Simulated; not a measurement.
# RhO2: one candidate of a structure search, part 3 of 4

Aim: relax a trial structure of RhO2 and see where it ends.

DFT PBE, scalar-relativistic, plane waves, PAW.

**4. Final relaxation**

The end of the coarse run is the new start. The moments had died out, so spin is switched off.

Input file input.yaml:

```yaml
crystal:
  lattice:
    - [3.1013595282, -2.9e-09, 0.0]
    - [-1.5506797616, 2.6858561391, 0.0]
    - [0.0, 0.0, 31.84010004]
  atoms:
    - { symbol: Rh, position: [0.0, 0.0, 0.2983658967] }
    - { symbol: O, position: [0.0, 0.0, 0.2451582] }
    - { symbol: O, position: [0.0, 0.0, 0.3515735934] }
  periodic: [true, true, false]
basis:
  ecutwfc: 420
kpoints:
  mp_grid: { grid: [18, 18, 1] }
hamiltonian:
  xc: pbe
scf:
  occupations: { method: gaussian, width: 0.1 }
output:
  forces: true
  stress: true
  eigenvalues: true
  write_density: true
  write_potential: true
  elf: true
  volumetric_format: npy
relax:
  adjacent_minimum: "off"
  f_tol: 0.01
  max_steps: 80
  cell: { stress_2d_tol: 0.02 }
```

Started as:

```
dft run input.yaml --threads 1 --pin off --max-ram 2048MiB --backend cpu --events-out ev --progress --plain --runs-dir out
```

Standard output:

```text
Warning: RAYON_NUM_THREADS=1 ignored (pool sized by the plan → 1); use --threads N
[... 9 set-up lines as earlier in the session ...]
Crystal: 3 atoms, lattice volume = 265.222 Å³
Basis set: ecut = 420 eV, 5135 PW (Γ), exchange–correlation on 48×48×432 points (8 copies of the dense FFT grid, shifted against one another)
Bands: 19, of which v1, the nominal top of the filled ones, is band 15 counted from 1 (14 counted from 0)
[... 1 set-up line as earlier in the session ...]
Space group: P6/mmm (ITA 191), of the structure as read, at distance tolerance 6.4e-5 Å
k-points: 37 of 324
[... 5 set-up lines as earlier in the session ...]
Initial density: superposition of atomic densities (neutral atoms: chi_scale 0, normalization atom), corrected by the library's trained network
[... 2 set-up lines as earlier in the session ...]
SCF iter   1: F=—  HF=-7532.438732 eV  |F-HF|=—  |Δ(HF+E_count)|=         —  Δρ=5.57e-3  dr2=6.82e-2  ethr=1.77e-3  ⟨swp⟩=11.3  Hψ=5624  notcnv=0
preconditioner: auto → LDOS  [insulator: Δε(μ)=0.156 eV  Ē_g=10.288 eV  σ=0.100 eV  W_gap=0.64  n_scr=18 (ndim 8)  ℏωp=10.4 eV  f_vac=0.802  D(μ)=1.72/eV (n_scr^D=10)  ε∞_Penn≈2.0  β→1.0]
SCF iter   2: F=—  HF=-7532.425130 eV  |F-HF|=—  |Δ(HF+E_count)|=   1.36e-2  Δρ=2.29e-3  dr2=6.33e-3  ethr=2.35e-4  ⟨swp⟩=3.6  Hψ=1956  notcnv=0  defer=1
SCF iter   3: F=—  HF=-7532.425710 eV  |F-HF|=—  |Δ(HF+E_count)|=   5.80e-4  Δρ=6.46e-4  dr2=9.56e-4  ethr=2.18e-5  ⟨swp⟩=2.9  Hψ=1589  notcnv=0
SCF iter   4: F=—  HF=-7532.425657 eV  |F-HF|=—  |Δ(HF+E_count)|=   5.27e-5  Δρ=1.55e-4  dr2=8.17e-5  ethr=3.30e-6  ⟨swp⟩=3.7  Hψ=1681  notcnv=0
SCF iter   5: F=—  HF=-7532.426128 eV  |F-HF|=—  |Δ(HF+E_count)|=   4.71e-4  Δρ=5.03e-5  dr2=6.79e-6  ethr=2.82e-7  ⟨swp⟩=2.2  Hψ=982  notcnv=0
iter 6 did not close the SCF: its close was put off until two iterations running show no level that it waits for move by more than its bar (scf_convergence_deferred on its scf_iter line)
SCF iter   6: F=-7532.426149 eV  HF=-7532.426147 eV  |F-HF|=1.17e-6  |Δ(HF+E_count)|=   1.89e-5  Δρ=8.57e-6  dr2=9.24e-8  ethr=3.45e-10  ⟨swp⟩=20.6  Hψ=8962  notcnv=0
SCF iter   7: F=-7532.426149 eV  HF=-7532.426149 eV  |F-HF|=7.22e-8  |Δ(HF+E_count)|=   1.14e-6  Δρ=1.52e-6  dr2=5.87e-9  ethr=3.19e-10  ⟨swp⟩=11.9  Hψ=6277  notcnv=0
SCF 1 converged in 7 iterations: F = -7532.426149 eV  dr2 = 5.87e-9
relax step   1: F+E_penalty+E_count = -7532.42614862 eV  Δ(F+E_penalty+E_count) = +0.000e0 eV  max|allowed force component| = 1.622e-1 eV/Å  Δτ_max = 0.0000 Å  P = -0.343 N/m  Ω = 265.222 Å³  fix = [c, alpha, beta]  reactions: c -0.000 N/m  (7 SCF iters, dr2 threshold 1.00e-7 eV, accepted)
Crystal: 3 atoms, lattice volume = 263.110 Å³
Basis set: ecut = 420 eV, 5099 PW (Γ), exchange–correlation on 48×48×432 points (8 copies of the dense FFT grid, shifted against one another)
Initial density: handed on by an earlier stage of this run
Initial wavefunctions: those handed on with the density
iter 1 solved again at ethr=5.27e-6 eV; its pass at ethr=3.10e-3 eV (dr2=1.53e-3 eV) is discarded
SCF iter   1: F=—  HF=-7532.428824 eV  |F-HF|=—  |Δ(HF+E_count)|=         —  Δρ=6.20e-4  dr2=1.61e-3  ethr=5.27e-6  ⟨swp⟩=3.0  Hψ=4516  notcnv=0
preconditioner: auto → LDOS  [metal: Δε(μ)=0.065 eV  Ē_g=10.328 eV  σ=0.100 eV  W_gap=0.35  n_scr=18 (ndim 8)  ℏωp=10.5 eV  f_vac=0.805  D(μ)=2.30/eV (n_scr^D=12)  β→1.0]
SCF iter   2: F=—  HF=-7532.428417 eV  |F-HF|=—  |Δ(HF+E_count)|=   4.08e-4  Δρ=1.73e-4  dr2=1.00e-4  ethr=5.27e-6  ⟨swp⟩=2.0  Hψ=825  notcnv=0
SCF iter   3: F=—  HF=-7532.429096 eV  |F-HF|=—  |Δ(HF+E_count)|=   6.79e-4  Δρ=5.03e-5  dr2=5.99e-6  ethr=3.46e-7  ⟨swp⟩=2.6  Hψ=1190  notcnv=0
SCF iter   4: F=—  HF=-7532.429104 eV  |F-HF|=—  |Δ(HF+E_count)|=   8.43e-6  Δρ=1.09e-5  dr2=4.11e-7  ethr=2.07e-8  ⟨swp⟩=3.2  Hψ=1484  notcnv=0
SCF iter   5: F=-7532.429105 eV  HF=-7532.429105 eV  |F-HF|=1.13e-7  |Δ(HF+E_count)|=   1.21e-6  Δρ=4.45e-6  dr2=4.13e-8  ethr=1.03e-9  ⟨swp⟩=19.8  Hψ=7491  notcnv=0
SCF 2 converged in 5 iterations: F = -7532.429105 eV  dr2 = 4.13e-8
relax step   2: F+E_penalty+E_count = -7532.42910546 eV  Δ(F+E_penalty+E_count) = -2.957e-3 eV  max|allowed force component| = 6.046e-2 eV/Å  Δτ_max = 0.0026 Å  P = -0.177 N/m  Ω = 263.110 Å³  energy of the carried Pulay correction = +1.313e-3 eV  fix = [c, alpha, beta]  reactions: c -0.000 N/m  (5 SCF iters, dr2 threshold 3.00e-7 eV, accepted)
Crystal: 3 atoms, lattice volume = 261.001 Å³
Basis set: ecut = 420 eV, 5075 PW (Γ), exchange–correlation on 48×48×432 points (8 copies of the dense FFT grid, shifted against one another)
iter 1 solved again at ethr=6.26e-6 eV; its pass at ethr=3.10e-3 eV (dr2=1.82e-3 eV) is discarded
SCF iter   1: F=—  HF=-7532.430655 eV  |F-HF|=—  |Δ(HF+E_count)|=         —  Δρ=6.60e-4  dr2=1.87e-3  ethr=6.26e-6  ⟨swp⟩=2.9  Hψ=4501  notcnv=0
preconditioner: auto → LDOS  [metal: Δε(μ)=0.041 eV  Ē_g=10.337 eV  σ=0.100 eV  W_gap=0.23  n_scr=18 (ndim 8)  ℏωp=10.5 eV  f_vac=0.805  D(μ)=2.50/eV (n_scr^D=12)  β→1.0]
SCF iter   2: F=—  HF=-7532.430210 eV  |F-HF|=—  |Δ(HF+E_count)|=   4.45e-4  Δρ=2.02e-4  dr2=1.49e-4  ethr=6.26e-6  ⟨swp⟩=2.0  Hψ=850  notcnv=0
SCF iter   3: F=—  HF=-7532.430892 eV  |F-HF|=—  |Δ(HF+E_count)|=   6.83e-4  Δρ=6.40e-5  dr2=1.15e-5  ethr=5.14e-7  ⟨swp⟩=2.3  Hψ=1141  notcnv=0
SCF iter   4: F=—  HF=-7532.430901 eV  |F-HF|=—  |Δ(HF+E_count)|=   8.31e-6  Δρ=1.09e-5  dr2=4.12e-7  ethr=3.96e-8  ⟨swp⟩=3.3  Hψ=1457  notcnv=0
SCF iter   5: F=-7532.430903 eV  HF=-7532.430903 eV  |F-HF|=1.54e-7  |Δ(HF+E_count)|=   1.81e-6  Δρ=4.98e-6  dr2=4.90e-8  ethr=7.88e-10  ⟨swp⟩=20.4  Hψ=7574  notcnv=0
SCF 3 converged in 5 iterations: F = -7532.430903 eV  dr2 = 4.90e-8
relax step   3: F+E_penalty+E_count = -7532.43090271 eV  Δ(F+E_penalty+E_count) = -1.797e-3 eV  max|allowed force component| = 4.183e-3 eV/Å  Δτ_max = 0.0017 Å  P = -0.001 N/m  Ω = 261.001 Å³  energy of the carried Pulay correction = +2.633e-3 eV  fix = [c, alpha, beta]  reactions: c -0.000 N/m  (5 SCF iters, dr2 threshold 2.28e-7 eV, accepted)
Initial wavefunctions: pseudopotential atomic-orbital guess (no wavefunctions were taken with the density)
iter 1 solved again at ethr=1.13e-6 eV; its pass at ethr=3.10e-3 eV (dr2=3.28e-4 eV) is discarded
SCF iter   1: F=—  HF=-7532.428059 eV  |F-HF|=—  |Δ(HF+E_count)|=         —  Δρ=5.15e-5  dr2=1.23e-6  ethr=1.13e-6  ⟨swp⟩=4.7  Hψ=8342  notcnv=0
eigensolver tolerance schedule: the retry pair's looser diagonalisation over-reported the residual by 265.93 of it (diagonalisation noise at 0.11 of the residual, at the tolerance the schedule requests for it); recorded, not acted on — ethr = c·dr2/N_el stays at c = 1.0e-1
preconditioner: auto → LDOS  [metal: Δε(μ)=0.046 eV  Ē_g=10.335 eV  σ=0.100 eV  W_gap=0.25  n_scr=18 (ndim 8)  ℏωp=10.5 eV  f_vac=0.805  D(μ)=2.45/eV (n_scr^D=12)  β→1.0]
SCF iter   2: F=—  HF=-7532.428489 eV  |F-HF|=—  |Δ(HF+E_count)|=   4.30e-4  Δρ=2.14e-5  dr2=8.05e-7  ethr=4.23e-9  ⟨swp⟩=3.6  Hψ=1756  notcnv=0
SCF iter   3: F=—  HF=-7532.428489 eV  |F-HF|=—  |Δ(HF+E_count)|=   1.77e-8  Δρ=4.54e-6  dr2=5.48e-8  ethr=2.78e-9  ⟨swp⟩=2.8  Hψ=1241  notcnv=0
SCF iter   4: F=—  HF=-7532.428489 eV  |F-HF|=—  |Δ(HF+E_count)|=   5.34e-8  Δρ=1.45e-6  dr2=4.88e-9  ethr=1.89e-10  ⟨swp⟩=2.4  Hψ=1116  notcnv=0
SCF iter   5: F=—  HF=-7532.428489 eV  |F-HF|=—  |Δ(HF+E_count)|=   1.26e-7  Δρ=4.37e-7  dr2=5.07e-10  ethr=1.68e-11  ⟨swp⟩=3.1  Hψ=1431  notcnv=0
SCF iter   6: F=—  HF=-7532.428489 eV  |F-HF|=—  |Δ(HF+E_count)|=   4.23e-8  Δρ=5.25e-8  dr2=1.11e-11  ethr=1.75e-12  ⟨swp⟩=2.5  Hψ=1244  notcnv=0
SCF iter   7: F=-7532.428489 eV  HF=-7532.428489 eV  |F-HF|=1.36e-11  |Δ(HF+E_count)|=  4.73e-11  Δρ=1.46e-8  dr2=5.87e-13  ethr=1.00e-12  ⟨swp⟩=14.2  Hψ=5026  notcnv=0
SCF 4 converged in 7 iterations: F = -7532.428489 eV  dr2 = 5.87e-13
relax step   4: F+E_penalty+E_count = -7532.42848928 eV  Δ(F+E_penalty+E_count) = +2.413e-3 eV  max|allowed force component| = 4.567e-3 eV/Å  Δτ_max = 0.0000 Å  P = -0.063 N/m  Ω = 261.001 Å³  fix = [c, alpha, beta]  reactions: c -0.000 N/m  stress off target by 6.25e-2 N/m on what of the cell is left free  SCF on the basis re-selected at this cell (its energy is not comparable with the rows above)  (7 SCF iters)
basis re-selected at this cell: Δ(F+E_penalty+E_count) = +2.413e-3 eV, ΔP = -0.061 N/m vs the last step (what re-selecting the basis moved, of the pressure what is left beyond the Pulay correction that the steps carried, after the strain that the cell walked since its last selection, with what the two solves' SCF thresholds leave and, on support functions, any second-order correction that the steps lacked; it is no measure of the basis error at this ecutwfc). This SCF's stress stands 6.25e-2 N/m from its target on what of the cell is left free (relax.cell.stress_2d_tol is 2.00e-2 N/m) and its largest allowed force component is 4.57e-3 eV/Å (relax.f_tol is 1.00e-2 eV/Å): not within both, so this SCF does not close the relaxation
Crystal: 3 atoms, lattice volume = 260.289 Å³
iter 1 solved again at ethr=8.14e-7 eV; its pass at ethr=3.10e-3 eV (dr2=2.36e-4 eV) is discarded
SCF iter   1: F=—  HF=-7532.428573 eV  |F-HF|=—  |Δ(HF+E_count)|=         —  Δρ=2.38e-4  dr2=2.37e-4  ethr=8.14e-7  ⟨swp⟩=3.0  Hψ=4428  notcnv=0
preconditioner: auto → LDOS  [metal: Δε(μ)=0.037 eV  Ē_g=10.342 eV  σ=0.100 eV  W_gap=0.21  n_scr=18 (ndim 8)  ℏωp=10.5 eV  f_vac=0.805  D(μ)=2.53/eV (n_scr^D=12)  β→1.0]
SCF iter   2: F=—  HF=-7532.428489 eV  |F-HF|=—  |Δ(HF+E_count)|=   8.31e-5  Δρ=7.22e-5  dr2=1.86e-5  ethr=8.14e-7  ⟨swp⟩=1.5  Hψ=771  notcnv=0
SCF iter   3: F=—  HF=-7532.428876 eV  |F-HF|=—  |Δ(HF+E_count)|=   3.87e-4  Δρ=2.53e-5  dr2=1.80e-6  ethr=6.42e-8  ⟨swp⟩=2.6  Hψ=1171  notcnv=0
SCF iter   4: F=—  HF=-7532.428980 eV  |F-HF|=—  |Δ(HF+E_count)|=   1.04e-4  Δρ=4.44e-6  dr2=7.86e-8  ethr=6.21e-9  ⟨swp⟩=3.0  Hψ=1397  notcnv=0
SCF iter   5: F=—  HF=-7532.428981 eV  |F-HF|=—  |Δ(HF+E_count)|=   6.76e-7  Δρ=2.11e-6  dr2=8.76e-9  ethr=1.88e-11  ⟨swp⟩=18.9  Hψ=7198  notcnv=0
SCF iter   6: F=-7532.428981 eV  HF=-7532.428981 eV  |F-HF|=4.03e-9  |Δ(HF+E_count)|=   6.09e-8  Δρ=4.54e-7  dr2=3.47e-10  ethr=1.88e-11  ⟨swp⟩=13.1  Hψ=5585  notcnv=0
SCF 5 converged in 6 iterations: F = -7532.428981 eV  dr2 = 3.47e-10
relax step   5: F+E_penalty+E_count = -7532.42898073 eV  Δ(F+E_penalty+E_count) = -4.914e-4 eV  max|allowed force component| = 1.423e-3 eV/Å  Δτ_max = 0.0002 Å  P = -0.003 N/m  Ω = 260.289 Å³  energy of the carried Pulay correction = +4.443e-4 eV  fix = [c, alpha, beta]  reactions: c -0.000 N/m  (6 SCF iters, dr2 threshold 5.45e-9 eV, accepted)
iter 1 solved again at ethr=1.03e-6 eV; its pass at ethr=3.10e-3 eV (dr2=2.97e-4 eV) is discarded
SCF iter   1: F=—  HF=-7532.428141 eV  |F-HF|=—  |Δ(HF+E_count)|=         —  Δρ=1.13e-5  dr2=8.43e-8  ethr=1.03e-6  ⟨swp⟩=4.8  Hψ=8347  notcnv=0
eigensolver tolerance schedule: the retry pair's looser diagonalisation over-reported the residual by 3525.32 of it (diagonalisation noise at an unbounded share of the residual, at the tolerance the schedule requests for it); recorded, not acted on — ethr = c·dr2/N_el stays at c = 1.0e-1
preconditioner: auto → LDOS  [metal: Δε(μ)=0.039 eV  Ē_g=10.340 eV  σ=0.100 eV  W_gap=0.22  n_scr=18 (ndim 8)  ℏωp=10.5 eV  f_vac=0.805  D(μ)=2.51/eV (n_scr^D=12)  β→1.0]
SCF iter   2: F=—  HF=-7532.428575 eV  |F-HF|=—  |Δ(HF+E_count)|=   4.34e-4  Δρ=8.62e-6  dr2=8.82e-8  ethr=2.91e-10  ⟨swp⟩=5.0  Hψ=2442  notcnv=0
SCF iter   3: F=—  HF=-7532.428575 eV  |F-HF|=—  |Δ(HF+E_count)|=   1.27e-7  Δρ=2.98e-6  dr2=9.63e-9  ethr=2.91e-10  ⟨swp⟩=2.5  Hψ=1114  notcnv=0
SCF iter   4: F=—  HF=-7532.428575 eV  |F-HF|=—  |Δ(HF+E_count)|=   1.68e-8  Δρ=7.04e-7  dr2=2.67e-10  ethr=3.32e-11  ⟨swp⟩=2.3  Hψ=1188  notcnv=0
SCF iter   5: F=—  HF=-7532.428575 eV  |F-HF|=—  |Δ(HF+E_count)|=   1.66e-8  Δρ=2.26e-7  dr2=2.80e-11  ethr=1.00e-12  ⟨swp⟩=3.1  Hψ=1485  notcnv=0
SCF iter   6: F=—  HF=-7532.428575 eV  |F-HF|=—  |Δ(HF+E_count)|=   2.86e-9  Δρ=7.64e-8  dr2=1.47e-11  ethr=1.00e-12  ⟨swp⟩=1.4  Hψ=753  notcnv=0
SCF iter   7: F=—  HF=-7532.428575 eV  |F-HF|=—  |Δ(HF+E_count)|=  6.55e-11  Δρ=6.59e-8  dr2=6.93e-12  ethr=1.00e-12  ⟨swp⟩=1.4  Hψ=809  notcnv=0
SCF iter   8: F=-7532.428575 eV  HF=-7532.428575 eV  |F-HF|=2.64e-11  |Δ(HF+E_count)|=  1.13e-10  Δρ=2.49e-8  dr2=7.31e-13  ethr=1.00e-12  ⟨swp⟩=11.2  Hψ=5024  notcnv=0
SCF 6 converged in 8 iterations: F = -7532.428575 eV  dr2 = 7.31e-13
relax step   6: F+E_penalty+E_count = -7532.42857499 eV  Δ(F+E_penalty+E_count) = +4.057e-4 eV  max|allowed force component| = 1.467e-3 eV/Å  Δτ_max = 0.0000 Å  P = -0.009 N/m  Ω = 260.289 Å³  fix = [c, alpha, beta]  reactions: c -0.000 N/m  stress off target by 8.63e-3 N/m on what of the cell is left free  SCF on the basis re-selected at this cell (its energy is not comparable with the rows above)  (8 SCF iters)
basis re-selected at this cell: Δ(F+E_penalty+E_count) = +4.057e-4 eV, ΔP = -0.006 N/m vs the last step (what re-selecting the basis moved, of the pressure what is left beyond the Pulay correction that the steps carried, after the strain that the cell walked since its last selection, with what the two solves' SCF thresholds leave and, on support functions, any second-order correction that the steps lacked; it is no measure of the basis error at this ecutwfc). This SCF's stress stands 8.63e-3 N/m from its target on what of the cell is left free (relax.cell.stress_2d_tol is 2.00e-2 N/m) and its largest allowed force component is 1.47e-3 eV/Å (relax.f_tol is 1.00e-2 eV/Å): within both
WARN: The input density's exchange-correlation potential varies sharply where the density is thin. Do not read a vacuum level from v_tot or v_xc, or from such a field of the output density. On a cell that repeats whose density bears no net charge and no dipole along the vacuum's axis use v_es (v_loc + v_h of the components); under efield.dipole_correction with no amplitude use v_es + v_field, which holds any external_charges[].barrier, or the levels of the report's work_function block, which leave it out; under a non-zero efield.amplitude the vacuum is tilted and has no level; on a cell that repeats and bears such a dipole with no correction it is tilted too, and efield.dipole_correction with no amplitude gives each side of its ramp a level where efield: is served; in a cell that repeats whose density bears a net charge (total_charge, or a fill off its count) it is curved and has none; of a slab under crystal.periodic whose density bears no net charge use v_es, which has a level on each side, short of where the two are joined; of another it falls or rises all the way out and has none; of a slab beside external_charges read slab_vacuum_level instead, which it has where they leave it neutral. The grid or the basis barely resolves most such structure, and the values can differ between equally converged runs; as a rule a tighter scf.convergence.dr2_threshold does not remove it. Where the density itself ripples (under the LDA too) a higher basis.ecutwfc lessens it. The files hold the spikes' plane waves up to the density's cutoff. Files: v_tot and the like, and their columns of v_z.tsv (output.write_potential); v_xc and the like, and their columns of v_comp_z.tsv (output.write_potential_components); where files of the output density stand in their place, no point of their own thin density is over the threshold below, and this is of outcome.potential() and, of a run that writes arrays (npy), the arrays of these names. Measured: with its Gaussian average of σ = 0.25 Å subtracted twice, the exchange-correlation potential is over 0.1 eV at 3 of the grid points where the equally averaged density (valence and model cores) is under 1e-3 e/Å³, and 0.102 eV at the most among them, at an averaged density of 2.7e-7 e/Å³. See output.write_potential in the manual, Limitations
SCF converged after 8 iterations
Free energy (F): -7532.428575 eV
Harris-Foulkes:  -7532.428575 eV  (|F-HF|=2.64e-11)
Internal energy: -7532.416024 eV  (E = F + TS)
E sigma→0 (E₀):  -7532.422299 eV
Entropy (-TS):   -0.012551 eV (-4.184 meV/atom)
Fermi energy:    -7.508664 eV
--- Per-component energies (eV) ---
  E_band       = -805.357341
  E_kinetic    = 910.347113
  E_local      = -64688.109252  (includes V_loc(G=0)·N_el)
  E_nonlocal   = 446.903334
  E_hartree    = 31660.714679
  E_xc         = -363.717668
  E_vxc        = -458.892718  (∫ρ·V_xc dr)
  E_paw        = -3899.019120  (= ΣΔE_a)
  E_vpaw       = -337.040959  (= ΣTr[D̂ρ^β])
  E_aug_tail   = 0.005717  (compensation charges beyond the density's cutoff)
  E_ewald      = 28400.459173
  E_smearing   = -0.012551  (= −TS)
  E_closure    = -0.000000  (closes the sum)
  Σ components = -7532.428575   (vs F -7532.428575, Δ=0.00e0)
--- Forces (eV/Å), atoms counted from 1 ---
  atom   1  Rh    -0.00000000     0.00000000     0.00000000
  atom   2  O      0.00000000     0.00000000    -0.00146696
  atom   3  O     -0.00000000    -0.00000000     0.00146696
  max |Σ_I F_I| component: 4.21e-30 eV/Å
--- 2D stress c σ (N/m, compression-positive) ---
       -0.008632       0.000000       0.000000
       -0.000000      -0.008632      -0.000000
        0.000000      -0.000000      -0.000000
  P = ½ c Tr σ = -0.0086 N/m
--- Band table (eV; the first three rows and the last of 37) ---
  k-point 0: bands = ["-87.8114", "-56.8421", "-55.0493", "-55.0493", "-26.7628", "-25.2527", "-14.2711", "-12.5020", "-12.5020", "-11.4962", "-10.3653", "-10.3653", "-10.1592", "-9.5334", "-9.5334", "-6.6313", "-6.6313", "-0.9852", "-0.9729"]
  k-point 1: bands = ["-87.8111", "-56.8417", "-55.0530", "-55.0503", "-26.7534", "-25.2422", "-14.2537", "-12.5574", "-12.5120", "-11.4510", "-10.3945", "-10.3268", "-10.1481", "-9.5537", "-9.5404", "-6.6597", "-6.6366", "-0.9181", "-0.8827"]
  k-point 2: bands = ["-87.8102", "-56.8405", "-55.0636", "-55.0529", "-26.7264", "-25.2118", "-14.2047", "-12.7133", "-12.5408", "-11.3365", "-10.4759", "-10.2160", "-10.1169", "-9.5851", "-9.5584", "-6.7396", "-6.6523", "-0.7628", "-0.5926"]
  k-point 36: bands = ["-87.7993", "-56.8268", "-55.1348", "-55.1348", "-26.4011", "-24.8346", "-13.6632", "-13.6069", "-13.6069", "-11.3080", "-11.3080", "-9.7701", "-9.7701", "-9.7325", "-7.2292", "-7.2292", "-5.3270", "-0.2913", "-0.2913"]
--- Relaxed structure (4 steps of the walk, 4 accepted, 2 SCFs on fresh bases) ---
  F+E_penalty+E_count = -7532.42857499 eV   max|allowed force component| = 1.467e-3 eV/Å   (the final SCF, on the basis selected at the relaxed cell)
  cell:  # Å, volume = 260.2886 Å³
    - [3.0723808837634663, -2.8663404002838424e-9, 2.566963375269582e-98]
    - [-1.5361904393994095, 2.6607598968740165, -3.0965276161493034e-98]
    - [2.6353723218107147e-97, -2.149317046337785e-97, 31.84010004]
  atoms:
    - { symbol: Rh, position: [5.7202246106585e-35, 6.480421996162315e-37, 0.2983658967000001] }
    - { symbol: O, position: [-9.518498045261895e-36, -3.2411225861578712e-37, 0.24501669091376096] }
    - { symbol: O, position: [-4.768374806132311e-35, -3.2392994100044474e-37, 0.3517151024862391] }
```

Wall time 85 s (1 thread of Arm Neoverse V1, shared host); peak memory 0.54 GiB.

The steps of the relaxation:

```
step  energy from step 1 (eV/cell)  largest force component (eV/Å)  area (Å²)
   1                        0.0000                          0.1622      8.330
   2                       -0.0030                          0.0605      8.263
   3                       -0.0048                          0.0042      8.197
   4                       -0.0023                          0.0046      8.197
   5                       -0.0028                          0.0014      8.175
   6                       -0.0024                          0.0015      8.175
```

Step 1 is the start. The plane-wave basis is chosen anew at steps 4, 6, where the geometry repeats and the energy can jump.

```
                                                 before            after
                                 a (Å)            3.101            3.072
                                 b (Å)            3.101            3.072
                                 γ (°)            120.0            120.0
                        area (Å²/atom)             2.78             2.72
thickness between outermost nuclei (Å)             3.39             3.40
                 shortest distance (Å)            1.694            1.699
                           layer group  p6/mmm (No. 80)  p6/mmm (No. 80)
```

Density in a lattice plane of the grid's cell (edges 3.07 and 31.84 Å, at 0.000 of the third edge), which holds Rh and O.

Ten even steps from ' ' (0.00 e/Å³) to '@' (14.79 e/Å³):
```
            
            
            
            
            
            
            
            
            
            
            
            
++..      ..
@@==      ==
==..      ..
            
            
            
            
            
```
Columns run along the first of these edges and rows up along the second, over one cell in 6 and 20 even steps from the bottom left corner. Atoms in the plane (fractional): Rh at (0.00, 0.30), O at (1.00, 0.25), O at (1.00, 0.35).

ELF in the same plane.

Ten even steps from ' ' (0.00) to '@' (0.77):
```
            
            
            
            
            
            
            
            
            
            
            
==::      ::
--@@++  ++@@
@@@@==::==@@
==@@++  ++@@
++==      ==
            
            
            
            
```
Columns run along the first of these edges and rows up along the second, over one cell in 6 and 20 even steps from the bottom left corner. Atoms in the plane (fractional): Rh at (0.00, 0.30), O at (1.00, 0.25), O at (1.00, 0.35).

Both are smooth fields of the valence electrons: close to the nuclei they are not physical.

The highest ELF values outside the cores: 0.91 beside O, off the lines to its neighbours, 0.6 Å from O.

(Continued in part 4 of 4.)
